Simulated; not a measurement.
**BaTiO3: magnetic order and moments**

The task, for BaTiO3: make a base run at the listed cell, then find which magnetic order is lowest.

Computed with an electronic-structure code (DFT PBEsol, scalar-relativistic, plane waves, PAW, unless a step's input says otherwise).

### 1 The starting structure

It takes space group R3m (No. 160, trigonal). Conventional cell: a = 5.655 Å, b = 5.655 Å, c = 6.953 Å, α = 90.00°, β = 90.00°, γ = 120.00°. Around Ba (site symmetry 3m) lie 12 O at 2.79 to 2.88 Å. Around Ti (site symmetry 3m) lie 6 O at 1.88 to 2.14 Å. 

As a file:

```
CELL_PARAMETERS angstrom
2.82767 1.63255 2.31773
-2.82767 1.63255 2.31773
0.00000 -3.26511 2.31773
ATOMIC_POSITIONS crystal
Ba 0.00000 0.00000 0.00000
Ti 0.51400 0.51400 0.51400
O 0.49160 0.49160 0.98150
O 0.49160 0.98150 0.49160
O 0.98150 0.49160 0.49160
```

The structure comes from the Crystallography Open Database; it is used as listed.

### 2 Probe: one point at the start

File input.yaml:

```yaml
crystal:
  lattice:
    - [2.8276681575, 1.6325549719, 2.317731608]
    - [-2.8276681575, 1.6325549719, 2.317731608]
    - [0.0, -3.2651099438, 2.317731608]
  atoms:
    - { symbol: Ba, position: [0.0, 0.0, 0.0] }
    - { symbol: Ti, position: [0.514, 0.514, 0.514], spin: 1.0 }
    - { symbol: O, position: [0.4916, 0.4916, 0.9815] }
    - { symbol: O, position: [0.4916, 0.9815, 0.4916] }
    - { symbol: O, position: [0.9815, 0.4916, 0.4916] }
basis:
  ecutwfc: 420
kpoints:
  mp_grid: { grid: [6, 6, 6] }
hamiltonian:
  xc: pbesol
scf:
  occupations: { method: gaussian, width: 0.1 }
output:
  forces: true
  stress: true
  eigenvalues: true
  populations: true
magnetization:
  spin_polarized: true
```

Run with:

```
$ dft run input.yaml --threads 1 --pin off --max-ram 2560MiB --backend cpu --events-out ev --progress --plain --runs-dir out
```

What it wrote, cut to the lines that bear on the results:

```text
Warning: RAYON_NUM_THREADS=1 ignored (pool sized by the plan → 1); use --threads N
[...]
Pseudopotentials: kind: paw
Pseudopotential: Ba, paw, valence charge 10, recommended cutoff 420 eV (normal), Ba.paw
Pseudopotential: Ti, paw, valence charge 12, recommended cutoff 420 eV (normal), Ti.paw
Pseudopotential: O, paw, valence charge 6, recommended cutoff 420 eV (normal), O.paw
Functional definition: PBEsol
[...]
Crystal: 5 atoms, lattice volume = 64.196 Å³
Basis set: ecut = 420 eV, 1237 PW (Γ), exchange–correlation on 54×54×54 points (8 copies of the dense FFT grid, shifted against one another)
Bands: 26, of which v1, the nominal top of the filled ones, is band 20 counted from 1 (19 counted from 0)
Symmetry: 6 space group operations
Space group: R3m (ITA 160), of the structure as read, at distance tolerance 4.0e-5 Å
Magnetic group: BNS 160.65 (UNI 1295), of the structure as read, at distance tolerance 4.0e-5 Å
k-points: 32 of 216 (time reversal used)
[...]
Starting moments: Σ|m| = 1 μB on 1 of 5 sites
[...]
SCF iter   1: F=—  HF=-10028.614310 eV  |F-HF|=—  |Δ(HF+E_count)|=         —  Δρ=4.64e-2 (↑4.64e-2 ↓3.01e-2)  dr2=2.03e0  dr2_m=4.39e-1  M=0.000 μB ∫|m|=0.102 μB  β_m=0.30  ethr=3.10e-3  ⟨swp⟩=7.0  Hψ=8714  notcnv=0
[...]
spin=Collinear: Resta preconditioning applied to the charge; magnetization (m = ρ↑ − ρ↓) channel mixes plain (no charge-response kernel on spin).
[...]
SCF iter  11: F=-10027.477869 eV  HF=-10027.477869 eV  |F-HF|=3.97e-10  |Δ(HF+E_count)|=  6.22e-10  Δρ=4.37e-7 (↑4.00e-7 ↓4.37e-7)  dr2=4.44e-10  dr2_m=7.97e-13  M=0.000 μB ∫|m|=0.000 μB  ethr=6.87e-12  ⟨swp⟩=8.9  Hψ=7511  notcnv=0
[...]
WARN: the starting moments were not kept: the SCF closed with an absolute magnetisation of 3.9e-7 μB, where they sum to 1 μB in size (1 site). That is at most 0.1 of that sum. Measured as dr2_m measures the in/out step, that magnetisation stands 4.9e-14 eV from none, at or under the [...]
SCF converged after 11 iterations
Magnetization: 0.0000 μB (20.0000 up, 20.0000 down)
Absolute magnetization: 0.0000 μB (∫|ρ↑−ρ↓|, with the PAW one-centre terms)
Spin contamination: 0.0000 ħ² per cell (⟨S²⟩ above its minimum at these occupations)
Per-site moments (μB) at R_I (Å): [(6.628932351589424e-11, 1.150077646703902), (-9.251970711849176e-8, 0.7737503776574036), (3.1258339048110796e-8, 0.7737503776574036), (3.1258339153695564e-8, 0.7737503776574038), (3.125833903216037e-8, 0.7737503776574038)]
Free energy (F): -10027.477869 eV
[...]
E sigma→0 (E₀):  -10027.477869 eV
Fermi energy:    11.272721 eV
[...]
--- Forces (eV/Å), atoms counted from 1 ---
  atom   1  Ba     0.00000000    -0.00000000     0.10228036
  atom   2  Ti     0.00000000     0.00000000     0.00265870
  atom   3  O      0.00000000    -0.12420649    -0.03497720
  atom   4  O     -0.10756597     0.06210324    -0.03497720
  atom   5  O      0.10756597     0.06210324    -0.03497720
[...]
--- Stress (GPa, compression-positive) ---
       -1.210151      -0.000000      -0.000000
       -0.000000      -1.210151      -0.000000
       -0.000000      -0.000000      -1.418590
  P = ⅓ Tr σ = -1.2796 GPa (-12.796 kbar)
--- Band table (eV; the first three rows and the last of 64) ---
[... band rows left out ...]
[...]
--- Löwdin populations: 5 sites ---
  site symbol       q [e]    m [muB]
     0     Ba      8.2317     0.0000
     1     Ti     10.8367    -0.0000
     2      O      6.8531     0.0000
     3      O      6.8531     0.0000
     4      O      6.8531     0.0000
  spilling = 0.009304 (of n_electrons = 40.000000)
```

It took 24 s on 1 thread of Arm Neoverse V1, shared host; peak memory 0.41 GiB.

Site by site:

```tsv
atom	Löwdin electrons
Ba1	8.23
Ti2	10.84
O3	6.85
O4	6.85
O5	6.85
```

The Löwdin counts miss 0.37 of the 40 electrons, which the atomic orbitals do not span, so they are no charges.

Read-out: pressure -1.3 GPa, largest force 0.13 eV/Å, gap on this mesh 2.36 eV.

### 3 The base run, for reference

Changes to input.yaml since step 2:

```diff
@@ -7,3 +7,3 @@
     - { symbol: Ba, position: [0.0, 0.0, 0.0] }
-    - { symbol: Ti, position: [0.514, 0.514, 0.514], spin: 1.0 }
+    - { symbol: Ti, position: [0.514, 0.514, 0.514] }
     - { symbol: O, position: [0.4916, 0.4916, 0.9815] }
@@ -18,3 +18,3 @@
 scf:
-  occupations: { method: gaussian, width: 0.1 }
+  occupations: { method: gaussian, width: 0.02 }
 output:
@@ -24,3 +24 @@
   populations: true
-magnetization:
-  spin_polarized: true
```

Run with:

```
$ dft run input.yaml --threads 1 --pin off --max-ram 2560MiB --backend cpu --events-out ev --progress --plain --runs-dir out
```

What it wrote, cut to the lines that bear on the results:

```text
Warning: RAYON_NUM_THREADS=1 ignored (pool sized by the plan → 1); use --threads N
[...]
[... 5 set-up lines as earlier in the session ...]
[...]
Crystal: 5 atoms, lattice volume = 64.196 Å³
Basis set: ecut = 420 eV, 1237 PW (Γ), exchange–correlation on 54×54×54 points (8 copies of the dense FFT grid, shifted against one another)
Bands: 25, of which v1, the nominal top of the filled ones, is band 20 counted from 1 (19 counted from 0)
[... 2 set-up lines as earlier in the session ...]
k-points: 32 of 216 (time reversal used)
[...]
SCF converged after 6 iterations
Free energy (F): -10027.477869 eV
[...]
E sigma→0 (E₀):  -10027.477869 eV
Fermi energy:    11.273949 eV
[...]
--- Forces (eV/Å), atoms counted from 1 ---
  atom   1  Ba     0.00000000    -0.00000000     0.10228377
  atom   2  Ti    -0.00000000     0.00000000     0.00256760
  atom   3  O      0.00000000    -0.12423678    -0.03495814
  atom   4  O     -0.10759221     0.06211839    -0.03495814
  atom   5  O      0.10759221     0.06211839    -0.03495814
[...]
--- Stress (GPa, compression-positive) ---
       -1.209958      -0.000000      -0.000000
       -0.000000      -1.209958      -0.000000
       -0.000000      -0.000000      -1.418447
  P = ⅓ Tr σ = -1.2795 GPa (-12.795 kbar)
--- Band table (eV; the first three rows and the last of 32) ---
[... band rows left out ...]
[...]
--- Löwdin populations: 5 sites ---
  site symbol       q [e]
     0     Ba      8.2317
     1     Ti     10.8367
     2      O      6.8531
     3      O      6.8531
     4      O      6.8531
  spilling = 0.009304 (of n_electrons = 40.000000)
```

Wall time 8.7 s (1 thread of Arm Neoverse V1, shared host); peak memory 0.36 GiB.

Per atom:

```tsv
atom	Löwdin electrons
Ba1	8.23
Ti2	10.84
O3	6.85
O4	6.85
O5	6.85
```

The Löwdin counts miss 0.37 of the 40 electrons, which the atomic orbitals do not span, so they are no charges.

Result: -2005.4956 eV/atom at zero smearing, pressure -1.28 GPa, largest force 0.129 eV/Å and a gap of 2.36 eV on the mesh.

### 4 Magnetic start: large parallel starting moments

Changes to input.yaml since step 3:

```diff
@@ -7,3 +7,3 @@
     - { symbol: Ba, position: [0.0, 0.0, 0.0] }
-    - { symbol: Ti, position: [0.514, 0.514, 0.514] }
+    - { symbol: Ti, position: [0.514, 0.514, 0.514], spin: 2.5 }
     - { symbol: O, position: [0.4916, 0.4916, 0.9815] }
@@ -24 +24,3 @@
   populations: true
+magnetization:
+  spin_polarized: true
```

Run with:

```
$ dft run input.yaml --threads 1 --pin off --max-ram 2560MiB --backend cpu --events-out ev --progress --plain --runs-dir out
```

What it wrote, cut to the lines that bear on the results:

```text
Warning: where an SCF of this run starts from atoms to list the orders of its open shells, Ti (site 1, from 0) starts with 2.00 μB on its 3d shell, in the place of the 2.50 μB that the deck gives it: its open shells can hold no more by Hund's first rule. To start from spheres of the given [...]
Warning: RAYON_NUM_THREADS=1 ignored (pool sized by the plan → 1); use --threads N
[...]
[... 5 set-up lines as earlier in the session ...]
[...]
Crystal: 5 atoms, lattice volume = 64.196 Å³
Basis set: ecut = 420 eV, 1237 PW (Γ), exchange–correlation on 54×54×54 points (8 copies of the dense FFT grid, shifted against one another)
Bands: 27, of which v1, the nominal top of the filled ones, is band 20 counted from 1 (19 counted from 0)
[... 2 set-up lines as earlier in the session ...]
[...]
WARN: the starting moments were not kept: the SCF closed with an absolute magnetisation of 8.1e-7 μB, where they sum to 2.5 μB in size (1 site). That is at most 0.1 of that sum. Measured as dr2_m measures the in/out step, that magnetisation stands 2.3e-13 eV from none, at or under the [...]
Spin contamination: 0.0000 ħ² per cell (⟨S²⟩ above its minimum at these occupations)
Per-site moments (μB) at R_I (Å): [(-7.225036312013647e-9, 1.150077646703902), (-1.7426157554550335e-7, 0.7737503776574036), (1.2350720209823193e-7, 0.7737503776574036), (1.2350720218424773e-7, 0.7737503776574038), (1.2350720203869558e-7, 0.7737503776574038)]
Free energy (F): -10027.477869 eV
[...]
E sigma→0 (E₀):  -10027.477869 eV
Fermi energy:    11.273901 eV
[...]
--- Forces (eV/Å), atoms counted from 1 ---
  atom   1  Ba     0.00000000    -0.00000000     0.10228179
  atom   2  Ti     0.00000000     0.00000000     0.00265729
  atom   3  O      0.00000000    -0.12420715    -0.03497613
  atom   4  O     -0.10756655     0.06210358    -0.03497613
  atom   5  O      0.10756655     0.06210358    -0.03497613
[...]
--- Stress (GPa, compression-positive) ---
       -1.210165      -0.000000      -0.000000
       -0.000000      -1.210165      -0.000000
       -0.000000      -0.000000      -1.418603
  P = ⅓ Tr σ = -1.2796 GPa (-12.796 kbar)
--- Band table (eV; the first three rows and the last of 64) ---
[... band rows left out ...]
[...]
--- Löwdin populations: 5 sites ---
  site symbol       q [e]    m [muB]
     0     Ba      8.2317    -0.0000
     1     Ti     10.8367    -0.0000
     2      O      6.8531     0.0000
     3      O      6.8531     0.0000
     4      O      6.8531     0.0000
  spilling = 0.009304 (of n_electrons = 40.000000)
```

It took 24 s on 1 thread of Arm Neoverse V1, shared host; peak memory 0.41 GiB.

Read-out: -2005.4956 eV/atom at zero smearing, pressure -1.28 GPa, largest force 0.129 eV/Å and a gap of 2.36 eV on the mesh. The moments have vanished. The log warns that the starting moments were lost.

### 5 Start: antiferromagnetic, doubled cell, propagation vector (0, 0, 1/2)

File input.yaml:

```yaml
crystal:
  lattice:
    - [2.8276681575, 1.6325549719, 2.317731608]
    - [-2.8276681575, 1.6325549719, 2.317731608]
    - [0.0, -6.5302198876, 4.635463216]
  atoms:
    - { symbol: Ba, position: [0.0, 0.0, 0.0] }
    - { symbol: Ti, position: [0.514, 0.514, 0.257], spin: 1.0 }
    - { symbol: O, position: [0.4916, 0.4916, 0.49075] }
    - { symbol: O, position: [0.4916, 0.9815, 0.2458] }
    - { symbol: O, position: [0.9815, 0.4916, 0.2458] }
    - { symbol: Ba, position: [0.0, 0.0, 0.5] }
    - { symbol: Ti, position: [0.514, 0.514, 0.757], spin: -1.0 }
    - { symbol: O, position: [0.4916, 0.4916, 0.99075] }
    - { symbol: O, position: [0.4916, 0.9815, 0.7458] }
    - { symbol: O, position: [0.9815, 0.4916, 0.7458] }
basis:
  ecutwfc: 420
kpoints:
  mp_grid: { grid: [6, 6, 3] }
hamiltonian:
  xc: pbesol
scf:
  occupations: { method: gaussian, width: 0.02 }
output:
  forces: true
  stress: true
  eigenvalues: true
  populations: true
magnetization:
  spin_polarized: true
```

Run with:

```
$ dft run input.yaml --threads 1 --pin off --max-ram 2560MiB --backend cpu --events-out ev --progress --plain --runs-dir out
```

What it wrote, cut to the lines that bear on the results:

```text
Warning: RAYON_NUM_THREADS=1 ignored (pool sized by the plan → 1); use --threads N
[...]
[... 5 set-up lines as earlier in the session ...]
[...]
Crystal: 10 atoms, lattice volume = 128.393 Å³
Basis set: ecut = 420 eV, 2475 PW (Γ), exchange–correlation on 54×54×108 points (8 copies of the dense FFT grid, shifted against one another)
Bands: 51, of which v1, the nominal top of the filled ones, is band 40 counted from 1 (39 counted from 0)
Symmetry: 2 space group operations
Space group: Cm (ITA 8), of the structure as read, at distance tolerance 5.0e-5 Å
Magnetic group: BNS 8.35 (UNI 42), of the structure as read, at distance tolerance 5.0e-5 Å
k-points: 34 of 108 (time reversal used)
[...]
Starting moments: Σ|m| = 2 μB on 2 of 10 sites
[...]
WARN: the starting moments were not kept: the SCF closed with an absolute magnetisation of 8.7e-7 μB, where they sum to 2 μB in size (2 sites). That is at most 0.1 of that sum. Measured as dr2_m measures the in/out step, that magnetisation stands 9.0e-14 eV from none, at or under the [...]
  atom   1  Ba     0.00000000    -0.00000017     0.10228277
  atom   2  Ti     0.00000000     0.00000057     0.00266043
  atom   3  O      0.00000000    -0.12420056    -0.03498096
  atom   4  O     -0.10755887     0.06209887    -0.03498290
  atom   5  O      0.10755887     0.06209887    -0.03498290
  atom   6  Ba     0.00000000    -0.00000017     0.10228277
  atom   7  Ti     0.00000000     0.00000057     0.00266043
  atom   8  O      0.00000000    -0.12420056    -0.03498096
[...]
--- Stress (GPa, compression-positive) ---
       -1.210155       0.000000       0.000000
        0.000000      -1.210157       0.000001
        0.000000       0.000001      -1.418580
  P = ⅓ Tr σ = -1.2796 GPa (-12.796 kbar)
--- Band table (eV; the first three rows and the last of 68) ---
[...]
--- Löwdin populations: 10 sites ---
  site symbol       q [e]    m [muB]
     0     Ba      8.2317    -0.0000
     1     Ti     10.8367     0.0000
     2      O      6.8531    -0.0000
     3      O      6.8531    -0.0000
     4      O      6.8531    -0.0000
     5     Ba      8.2317     0.0000
     6     Ti     10.8367    -0.0000
     7      O      6.8531     0.0000
     8      O      6.8531     0.0000
     9      O      6.8531     0.0000
  spilling = 0.009304 (of n_electrons = 80.000000)
```

Run time: 2.2 min. Hardware: 1 thread of Arm Neoverse V1, shared host; peak memory 0.65 GiB.

This run gives -2005.4956 eV/atom at zero smearing, pressure -1.28 GPa, largest force 0.129 eV/Å and a gap of 2.36 eV on the mesh. The moments have vanished. The log warns that the starting moments were lost.

### 6 The magnetic starts in order of energy

All runs keep the base geometry. A propagation vector, in units of the reciprocal vectors, doubles the cell. Energies are extrapolated to zero smearing. Site moments are spin moments in atom-centred spheres that scale with the neighbour distance.

```tsv
start	ends	energy above the lowest (meV/atom)	site moments (μB)	gap on the mesh (eV)	pressure (GPa)	CPU time
no spin	non-magnetic (imposed)	0.00	none	2.36	-1.3	8.7 s
large parallel starting moments	non-magnetic	0.00	none over 0.05	2.36	-1.3	25 s
antiferromagnetic, doubled cell, propagation vector (0, 0, 1/2)	non-magnetic	0.00	none over 0.05	2.36	-1.3	2.2 min
```

### 7 Results

```
      quantity                                                                value
      base run  pressure -1.3 GPa, largest force 0.13 eV/Å, gap on the mesh 2.36 eV
magnetic state                            non-magnetic from all starts in the table
```

All starts in the table end without moments: as far as tried, the cell is non-magnetic at this level.
